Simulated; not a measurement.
**InGaAs2: H on a As site**

Aim: put H on a As site into a supercell of InGaAs2, relax it, and see where its spin, its levels and any extra charge sit.

Computed with an electronic-structure code (DFT PBE, scalar-relativistic, plane waves, PAW, unless a step's input says otherwise).

## 1. Starting point

The structure is tetragonal, space group P-4m2 (No. 115). Conventional cell: a = 4.225 Å, b = 4.225 Å, c = 5.962 Å, α = 90.00°, β = 90.00°, γ = 90.00°. In (site symmetry -4m2) has 4 As at 2.65 Å as nearest neighbours. Ga (site symmetry -4m2) has 4 As at 2.52 Å as nearest neighbours. Around As (site symmetry 2mm) lie 2 Ga at 2.52 Å and 2 In at 2.65 Å.

Structure file:

```
In Ga As
1.0
    -8.45000   -8.45000    0.00000
     8.45000   -8.45000    0.00000
     0.00000    8.45000   11.92430
In Ga As
16 16 32
Direct
  0.62500 0.12500 0.25000
  0.87500 0.37500 0.75000
  0.62500 0.12500 0.75000
  0.87500 0.37500 0.25000
  0.62500 0.62500 0.75000
  0.87500 0.87500 0.25000
  0.12500 0.12500 0.25000
  0.37500 0.37500 0.75000
  0.62500 0.62500 0.25000
  0.87500 0.87500 0.75000
  0.12500 0.12500 0.75000
  0.37500 0.37500 0.25000
  0.12500 0.62500 0.75000
  0.37500 0.87500 0.25000
  0.12500 0.62500 0.25000
  0.37500 0.87500 0.75000
  0.75000 0.00000 0.00000
  0.00000 0.25000 0.50000
  0.75000 0.00000 0.50000
  0.00000 0.25000 0.00000
  0.75000 0.50000 0.50000
  0.00000 0.75000 0.00000
  0.25000 0.00000 0.00000
  0.50000 0.25000 0.50000
  0.75000 0.50000 0.00000
  0.00000 0.75000 0.50000
  0.25000 0.00000 0.50000
  0.50000 0.25000 0.00000
  0.25000 0.50000 0.50000
  0.50000 0.75000 0.00000
  0.25000 0.50000 0.00000
  0.50000 0.75000 0.50000
  0.81712 0.06712 0.38424
  0.81712 0.06712 0.88424
  0.56712 0.31712 0.38424
  0.81712 0.56712 0.88424
  0.31712 0.06712 0.38424
  0.56712 0.31712 0.88424
  0.81712 0.56712 0.38424
  0.31712 0.06712 0.88424
  0.56712 0.81712 0.88424
  0.06712 0.31712 0.38424
  0.31712 0.56712 0.88424
  0.56712 0.81712 0.38424
  0.06712 0.31712 0.88424
  0.31712 0.56712 0.38424
  0.06712 0.81712 0.88424
  0.06712 0.81712 0.38424
  0.93288 0.43288 0.61576
  0.68288 0.18288 0.61576
  0.93288 0.43288 0.11576
  0.68288 0.18288 0.11576
  0.93288 0.93288 0.11576
  0.43288 0.43288 0.61576
  0.68288 0.68288 0.11576
  0.93288 0.93288 0.61576
  0.18288 0.18288 0.61576
  0.43288 0.43288 0.11576
  0.68288 0.68288 0.61576
  0.18288 0.18288 0.11576
  0.43288 0.93288 0.11576
  0.18288 0.68288 0.11576
  0.43288 0.93288 0.61576
  0.18288 0.68288 0.61576
```

The runs take a perfect supercell of 64 atoms; the defect goes to fractional position (0.817, 0.067, 0.384).

## 2. The perfect supercell

Contents of input.yaml:

```yaml
crystal:
  lattice:
    - [-8.450002, -8.450002, 0.0]
    - [8.450002, -8.450002, 0.0]
    - [0.0, 8.450002, 11.924296]
  atoms:
    - { symbol: In, position: [0.625, 0.125, 0.25] }
    - { symbol: In, position: [0.875, 0.375, 0.75] }
    - { symbol: In, position: [0.625, 0.125, 0.75] }
    - { symbol: In, position: [0.875, 0.375, 0.25] }
    - { symbol: In, position: [0.625, 0.625, 0.75] }
    - { symbol: In, position: [0.875, 0.875, 0.25] }
    - { symbol: In, position: [0.125, 0.125, 0.25] }
    - { symbol: In, position: [0.375, 0.375, 0.75] }
    - { symbol: In, position: [0.625, 0.625, 0.25] }
    - { symbol: In, position: [0.875, 0.875, 0.75] }
    - { symbol: In, position: [0.125, 0.125, 0.75] }
    - { symbol: In, position: [0.375, 0.375, 0.25] }
    - { symbol: In, position: [0.125, 0.625, 0.75] }
    - { symbol: In, position: [0.375, 0.875, 0.25] }
    - { symbol: In, position: [0.125, 0.625, 0.25] }
    - { symbol: In, position: [0.375, 0.875, 0.75] }
    - { symbol: Ga, position: [0.75, 0.0, 0.0] }
    - { symbol: Ga, position: [0.0, 0.25, 0.5] }
    - { symbol: Ga, position: [0.75, 0.0, 0.5] }
    - { symbol: Ga, position: [0.0, 0.25, 0.0] }
    - { symbol: Ga, position: [0.75, 0.5, 0.5] }
    - { symbol: Ga, position: [0.0, 0.75, 0.0] }
    - { symbol: Ga, position: [0.25, 0.0, 0.0] }
    - { symbol: Ga, position: [0.5, 0.25, 0.5] }
    - { symbol: Ga, position: [0.75, 0.5, 0.0] }
    - { symbol: Ga, position: [0.0, 0.75, 0.5] }
    - { symbol: Ga, position: [0.25, 0.0, 0.5] }
    - { symbol: Ga, position: [0.5, 0.25, 0.0] }
    - { symbol: Ga, position: [0.25, 0.5, 0.5] }
    - { symbol: Ga, position: [0.5, 0.75, 0.0] }
    - { symbol: Ga, position: [0.25, 0.5, 0.0] }
    - { symbol: Ga, position: [0.5, 0.75, 0.5] }
    - { symbol: As, position: [0.817119, 0.067119, 0.384238] }
    - { symbol: As, position: [0.817119, 0.067119, 0.884238] }
    - { symbol: As, position: [0.567119, 0.317119, 0.384238] }
    - { symbol: As, position: [0.817119, 0.567119, 0.884238] }
    - { symbol: As, position: [0.317119, 0.067119, 0.384238] }
    - { symbol: As, position: [0.567119, 0.317119, 0.884238] }
    - { symbol: As, position: [0.817119, 0.567119, 0.384238] }
    - { symbol: As, position: [0.317119, 0.067119, 0.884238] }
    - { symbol: As, position: [0.567119, 0.817119, 0.884238] }
    - { symbol: As, position: [0.067119, 0.317119, 0.384238] }
    - { symbol: As, position: [0.317119, 0.567119, 0.884238] }
    - { symbol: As, position: [0.567119, 0.817119, 0.384238] }
    - { symbol: As, position: [0.067119, 0.317119, 0.884238] }
    - { symbol: As, position: [0.317119, 0.567119, 0.384238] }
    - { symbol: As, position: [0.067119, 0.817119, 0.884238] }
    - { symbol: As, position: [0.067119, 0.817119, 0.384238] }
    - { symbol: As, position: [0.932881, 0.432881, 0.615762] }
    - { symbol: As, position: [0.682881, 0.182881, 0.615762] }
    - { symbol: As, position: [0.932881, 0.432881, 0.115762] }
    - { symbol: As, position: [0.682881, 0.182881, 0.115762] }
    - { symbol: As, position: [0.932881, 0.932881, 0.115762] }
    - { symbol: As, position: [0.432881, 0.432881, 0.615762] }
    - { symbol: As, position: [0.682881, 0.682881, 0.115762] }
    - { symbol: As, position: [0.932881, 0.932881, 0.615762] }
    - { symbol: As, position: [0.182881, 0.182881, 0.615762] }
    - { symbol: As, position: [0.432881, 0.432881, 0.115762] }
    - { symbol: As, position: [0.682881, 0.682881, 0.615762] }
    - { symbol: As, position: [0.182881, 0.182881, 0.115762] }
    - { symbol: As, position: [0.432881, 0.932881, 0.115762] }
    - { symbol: As, position: [0.182881, 0.682881, 0.115762] }
    - { symbol: As, position: [0.432881, 0.932881, 0.615762] }
    - { symbol: As, position: [0.182881, 0.682881, 0.615762] }
basis:
  ecutwfc: 420
  fft_grid_basis: typed
kpoints:
  mp_grid: { grid: [1, 1, 1] }
hamiltonian:
  xc: pbe
  pseudopotentials: { kind: paw }
scf:
  occupations: { method: gaussian, width: 0.05 }
output:
  forces: true
  stress: false
  eigenvalues: true
  bader: false
  write_density: true
  volumetric_format: npy
```

Launch:

```sh
> dft run input.yaml --threads 8 --pin off --max-ram 16384MiB --backend cpu --events-out ev --progress --plain --runs-dir out
```

Standard output, shortened:

```text
Warning: RAYON_NUM_THREADS=8 ignored (pool sized by the plan → 8); use --threads N
[...]
Pseudopotentials: kind: paw
Pseudopotential: In, paw, valence charge 13, recommended cutoff 420 eV (normal), In.paw
Pseudopotential: Ga, paw, valence charge 13, recommended cutoff 420 eV (normal), Ga.paw
Pseudopotential: As, paw, valence charge 15, recommended cutoff 420 eV (normal), As.paw
Functional definition: PBE
[...]
Crystal: 64 atoms, lattice volume = 1702.850 Å³
Basis set: ecut = 420 eV, 33395 PW (Γ), exchange–correlation on 160×160×200 points (8 copies of the dense FFT grid, shifted against one another)
Bands: 538, of which v1, the nominal top of the filled ones, is band 448 counted from 1 (447 counted from 0)
[...]
SCF converged after 8 iterations
Free energy (F): -305504.774529 eV
[...]
E sigma→0 (E₀):  -305504.745475 eV
Entropy (-TS):   -0.058109 eV (-0.908 meV/atom)
Fermi energy:    7.280757 eV
[...]
--- Forces (eV/Å), atoms counted from 1 ---
  atom   1  In     0.00000000     0.00000000     0.00000000
  atom   2  In     0.00000000     0.00000000    -0.00000000
  atom   3  In    -0.00000000    -0.00000000     0.00000000
  atom   4  In     0.00000000     0.00000000    -0.00000000
  atom   5  In     0.00000000     0.00000000     0.00000000
  atom   6  In     0.00000000     0.00000000     0.00000000
  atom   7  In     0.00000000     0.00000000    -0.00000000
  atom   8  In     0.00000000     0.00000000    -0.00000000
[...]
--- Band table (eV) ---
[...]
```

Run time: 28 s. Hardware: 8 threads of Arm Neoverse N1, shared host; peak memory 2.6 GiB.

## 3. Relaxing the defect cell

Atoms within 3.2 Å of the site are nudged at random by about 0.03 Å and given small starting moments, so that symmetry and spin can break.

input.yaml: that of step 2 with these lines changed.

```diff
@@ -6,3 +6,3 @@
   atoms:
-    - { symbol: In, position: [0.625, 0.125, 0.25] }
+    - { symbol: In, position: [0.6241377011, 0.1250395032, 0.2474710509], spin: 0.5 }
     - { symbol: In, position: [0.875, 0.375, 0.75] }
@@ -11,3 +11,3 @@
     - { symbol: In, position: [0.625, 0.625, 0.75] }
-    - { symbol: In, position: [0.875, 0.875, 0.25] }
+    - { symbol: In, position: [0.8726632875, 0.8759252888, 0.252101115], spin: 0.5 }
     - { symbol: In, position: [0.125, 0.125, 0.25] }
@@ -23,4 +23,4 @@
     - { symbol: Ga, position: [0.75, 0.0, 0.0] }
-    - { symbol: Ga, position: [0.0, 0.25, 0.5] }
-    - { symbol: Ga, position: [0.75, 0.0, 0.5] }
+    - { symbol: Ga, position: [0.004954388, 0.246276714, 0.4991080164], spin: 0.5 }
+    - { symbol: Ga, position: [0.7469922901, 0.0033774544, 0.5004990793], spin: 0.5 }
     - { symbol: Ga, position: [0.0, 0.25, 0.0] }
@@ -38,3 +38,3 @@
     - { symbol: Ga, position: [0.5, 0.75, 0.5] }
-    - { symbol: As, position: [0.817119, 0.067119, 0.384238] }
+    - { symbol: H, position: [0.815212852, 0.0673620325, 0.3837893729], spin: 0.5 }
     - { symbol: As, position: [0.817119, 0.067119, 0.884238] }
@@ -70,2 +70,4 @@
     - { symbol: As, position: [0.182881, 0.682881, 0.615762] }
+magnetization:
+  spin_polarized: true
 basis:
@@ -83,5 +85,10 @@
   stress: false
-  eigenvalues: true
+  eigenvalues: false
   bader: false
-  write_density: true
+  write_density: false
   volumetric_format: npy
+  populations: true
+relax:
+  adjacent_minimum: "off"
+  max_steps: 30
+  f_tol: 0.05
```

Launch:

```sh
> dft run input.yaml --threads 8 --pin off --max-ram 16384MiB --backend cpu --events-out ev --progress --plain --runs-dir out
```

Standard output:

```text
settings of this run that can trade accuracy for cost: output.eigenvalues: false. Do not mix this run's numbers with those of runs without the same settings; the input reference describes each key
Warning: RAYON_NUM_THREADS=8 ignored (pool sized by the plan → 8); use --threads N
Engine: dft, aarch64-unknown-linux-gnu
Pseudopotentials: kind: paw
Pseudopotential: In, paw, valence charge 13, recommended cutoff 420 eV (normal), In.paw
Pseudopotential: Ga, paw, valence charge 13, recommended cutoff 420 eV (normal), Ga.paw
Pseudopotential: H, paw, valence charge 1, recommended cutoff 420 eV (normal), H.paw
Pseudopotential: As, paw, valence charge 15, recommended cutoff 420 eV (normal), As.paw
Functional definition: PBE
  parameter kappa = 0.804
  parameter beta = 0.06672455060314922
  exchange = pbe_x(kappa = kappa, mu = beta*pi^2/3)
  correlation = pbe_c(beta = beta)
Crystal: 64 atoms, lattice volume = 1702.850 Å³
Basis set: ecut = 420 eV, 33395 PW (Γ), exchange–correlation on 160×160×200 points (8 copies of the dense FFT grid, shifted against one another)
Bands: 531, of which v1, the nominal top of the filled ones, is band 441 counted from 1 (440 counted from 0)
Symmetry: 1 space group operations
Space group: P1 (ITA 1), of the structure as read, at distance tolerance 1.2e-4 Å
Magnetic group: BNS 1.1 (UNI 1), of the structure as read, at distance tolerance 1.2e-4 Å
k-points: 1
Non-local potential: In, projectors of the file, l = 0: 2, l = 1: 2, l = 2: 2, l = 3: 2
Non-local potential: Ga, projectors of the file, l = 0: 2, l = 1: 2, l = 2: 3, l = 3: 1
Non-local potential: H, projectors of the file, l = 0: 2, l = 1: 1
Non-local potential: As, projectors of the file, l = 0: 2, l = 1: 2, l = 2: 3, l = 3: 1
PAW form: soft (Blöchl's): semilocal exchange-correlation on the pseudo side does not see the compensation charge
PAW one-centre angular grid: In, 590 points (default); XC on 64 Gauss nodes
PAW one-centre angular grid: Ga, 590 points (default); XC on 64 Gauss nodes
PAW one-centre angular grid: H, 110 points (default); XC on 64 Gauss nodes
PAW one-centre angular grid: As, 590 points (default); XC on 64 Gauss nodes
Starting moments: Σ|m| = 2.5 μB on 5 of 64 sites
Initial wavefunctions: pseudopotential atomic-orbital guess
Functional: x = pbe(κ = 0.804, μ = 0.2195149727645171), c = pbe(β = 0.06672455060314922)
SCF iter   1: F=—  HF=-300668.952755 eV  |F-HF|=—  |Δ(HF+E_count)|=         —  Δρ=1.89e-2 (↑1.87e-2 ↓1.89e-2)  dr2=2.87e1  dr2_m=1.34e0  M=0.000 μB ∫|m|=0.451 μB  β_m=0.30  ethr=3.10e-3  ⟨swp⟩=6.0  Hψ=4002  notcnv=0
preconditioner: auto → Resta (q_TF=auto, 2.445 Å⁻¹)  ε∞=3.5  [insulator: Δε(μ)=0.773 eV  Ē_g=13.489 eV  σ=0.050 eV  W_gap=1.00  n_scr=436 (ndim 8)  ℏωp=21.5 eV  f_vac=0.013  D(μ)=0.00/eV (n_scr^D=0)  ε∞_Penn≈3.5]
spin=Collinear: Resta preconditioning applied to the charge; magnetization (m = ρ↑ − ρ↓) channel mixes plain (no charge-response kernel on spin).
SCF iter   2: F=—  HF=-300664.550135 eV  |F-HF|=—  |Δ(HF+E_count)|=    4.40e0  Δρ=1.38e-2 (↑1.32e-2 ↓1.38e-2)  dr2=1.23e1  dr2_m=6.77e-1  M=0.000 μB ∫|m|=0.353 μB  β_m=0.30  ethr=3.10e-3  ⟨swp⟩=2.0  Hψ=1236  notcnv=0  defer=166
SCF iter   3: F=—  HF=-300662.275158 eV  |F-HF|=—  |Δ(HF+E_count)|=    2.27e0  Δρ=6.65e-3 (↑6.01e-3 ↓6.65e-3)  dr2=1.29e0  dr2_m=3.44e-1  M=0.000 μB ∫|m|=0.286 μB  β_m=0.30  ethr=1.39e-3  ⟨swp⟩=3.0  Hψ=1170  notcnv=0  defer=166
SCF iter   4: F=—  HF=-300662.297376 eV  |F-HF|=—  |Δ(HF+E_count)|=   2.22e-2  Δρ=3.87e-3 (↑3.87e-3 ↓3.33e-3)  dr2=2.61e-1  dr2_m=1.75e-1  M=0.000 μB ∫|m|=0.220 μB  β_m=0.30  ethr=1.46e-4  ⟨swp⟩=2.0  Hψ=1844  notcnv=0  defer=166
SCF iter   5: F=—  HF=-300662.304882 eV  |F-HF|=—  |Δ(HF+E_count)|=   7.51e-3  Δρ=2.65e-3 (↑2.65e-3 ↓2.50e-3)  dr2=8.15e-2  dr2_m=8.92e-2  M=0.000 μB ∫|m|=0.178 μB  β_m=0.30  ethr=2.96e-5  ⟨swp⟩=2.0  Hψ=1480  notcnv=0  defer=166
[... 152 lines left out ...]
    - { symbol: As, position: [0.568223843956071, 0.8181615497664552, 0.8863955831237974] }
    - { symbol: As, position: [0.07301826570273012, 0.3230113104039326, 0.38290044835894016] }
    - { symbol: As, position: [0.31637762657576113, 0.5660941925400818, 0.8836852101261932] }
    - { symbol: As, position: [0.5598366726442416, 0.8098826346457717, 0.3828881318378095] }
    - { symbol: As, position: [0.07078372083991558, 0.32101713559914474, 0.8917739194049091] }
    - { symbol: As, position: [0.31638945044354344, 0.5661322269740223, 0.3825375558428524] }
    - { symbol: As, position: [0.06869011481736548, 0.8182943320915315, 0.8871250634516475] }
    - { symbol: As, position: [0.05775277967002737, 0.8255685306512198, 0.38332911110982565] }
    - { symbol: As, position: [0.9308353764501288, 0.43254213335591907, 0.6170224108166065] }
    - { symbol: As, position: [0.6845458420571315, 0.18615590304468324, 0.6170138006126528] }
    - { symbol: As, position: [0.932296619662167, 0.4332549635026931, 0.11654284656266894] }
    - { symbol: As, position: [0.6852741037186455, 0.18281103216998068, 0.11428060430222477] }
    - { symbol: As, position: [0.932320458632791, 0.9356437881795104, 0.11437088286205374] }
    - { symbol: As, position: [0.43475530269046436, 0.4336165845792559, 0.615619467014868] }
    - { symbol: As, position: [0.6787163055009144, 0.6819767862175687, 0.11433843317712045] }
    - { symbol: As, position: [0.9360636950820813, 0.9348216846635566, 0.6169054215971584] }
    - { symbol: As, position: [0.18214288493212086, 0.18085627197404716, 0.6168975013066957] }
    - { symbol: As, position: [0.43421991205582205, 0.4330391071568174, 0.11632392466931483] }
    - { symbol: As, position: [0.6820130869318338, 0.6808559362514419, 0.6155940728883964] }
    - { symbol: As, position: [0.18325596747935183, 0.18208393325071343, 0.11631779829891359] }
    - { symbol: As, position: [0.4313840993412396, 0.9289505388154802, 0.1142359619943272] }
    - { symbol: As, position: [0.18321408670599854, 0.6842226235755063, 0.1165272653630737] }
    - { symbol: As, position: [0.4310759710034415, 0.9318396378968372, 0.6156290008797402] }
    - { symbol: As, position: [0.18374324955482957, 0.6845944111189585, 0.6156599310987579] }
--- Löwdin populations: 64 sites ---
  site symbol       q [e]    m [muB]
     0     In     12.6967    -0.0000
     1     In     12.7166     0.0000
     2     In     12.7328    -0.0000
     3     In     12.7260     0.0000
     4     In     12.7229    -0.0000
     5     In     12.6965     0.0000
     6     In     12.7256     0.0000
     7     In     12.7332    -0.0000
     8     In     12.7256     0.0000
     9     In     12.7331    -0.0000
    10     In     12.7173     0.0000
    11     In     12.7299    -0.0000
    12     In     12.7328    -0.0000
    13     In     12.7260     0.0000
    14     In     12.7302    -0.0000
    15     In     12.7230     0.0000
    16     Ga     12.9300     0.0000
    17     Ga     12.8325     0.0000
    18     Ga     12.8325     0.0000
    19     Ga     12.9221     0.0000
    20     Ga     12.9253     0.0000
    21     Ga     12.9190    -0.0000
    22     Ga     12.9193    -0.0000
    23     Ga     12.9253     0.0000
    24     Ga     12.9189    -0.0000
    25     Ga     12.9255    -0.0000
    26     Ga     12.9254    -0.0000
    27     Ga     12.9193    -0.0000
    28     Ga     12.9284    -0.0000
    29     Ga     12.9300     0.0000
    30     Ga     12.9222     0.0000
    31     Ga     12.9284    -0.0000
    32      H      1.1356     0.0000
    33     As     15.1457    -0.0000
    34     As     15.1236    -0.0000
    35     As     15.1477     0.0000
    36     As     15.1491     0.0000
    37     As     15.1398    -0.0000
    38     As     15.1491     0.0000
    39     As     15.1478     0.0000
    40     As     15.1539     0.0000
    41     As     15.1414    -0.0000
    42     As     15.1457    -0.0000
    43     As     15.1413     0.0000
    44     As     15.1483     0.0000
    45     As     15.1221    -0.0000
    46     As     15.1398    -0.0000
    47     As     15.1237    -0.0000
    48     As     15.1403     0.0000
    49     As     15.1404     0.0000
    50     As     15.1478    -0.0000
    51     As     15.1473    -0.0000
    52     As     15.1475     0.0000
    53     As     15.1502    -0.0000
    54     As     15.1474     0.0000
    55     As     15.1407    -0.0000
    56     As     15.1408    -0.0000
    57     As     15.1479     0.0000
    58     As     15.1501    -0.0000
    59     As     15.1479    -0.0000
    60     As     15.1473    -0.0000
    61     As     15.1478    -0.0000
    62     As     15.1499    -0.0000
    63     As     15.1500    -0.0000
  spilling = 0.001395 (of n_electrons = 882.000000)
settings of this run that can trade accuracy for cost: output.eigenvalues: false. Do not mix this run's numbers with those of runs without the same settings; the input reference describes each key
```

Wall time 5.5 min (8 threads of Arm Neoverse N1, shared host); peak memory 4.4 GiB.

```
step  energy from step 1 (eV)  largest force component (eV/Å)
   1                    0.000                           0.525
   2                   -0.187                           0.327
   3                   -0.386                           0.454
   4                   -0.589                           0.491
   5                   -0.758                           0.331
   6                   -0.867                           0.273
   7                   -0.923                           0.148
   8                   -0.936                           0.036
   9                   -0.936                           0.036
```

(Continued in part 2 of 3.)
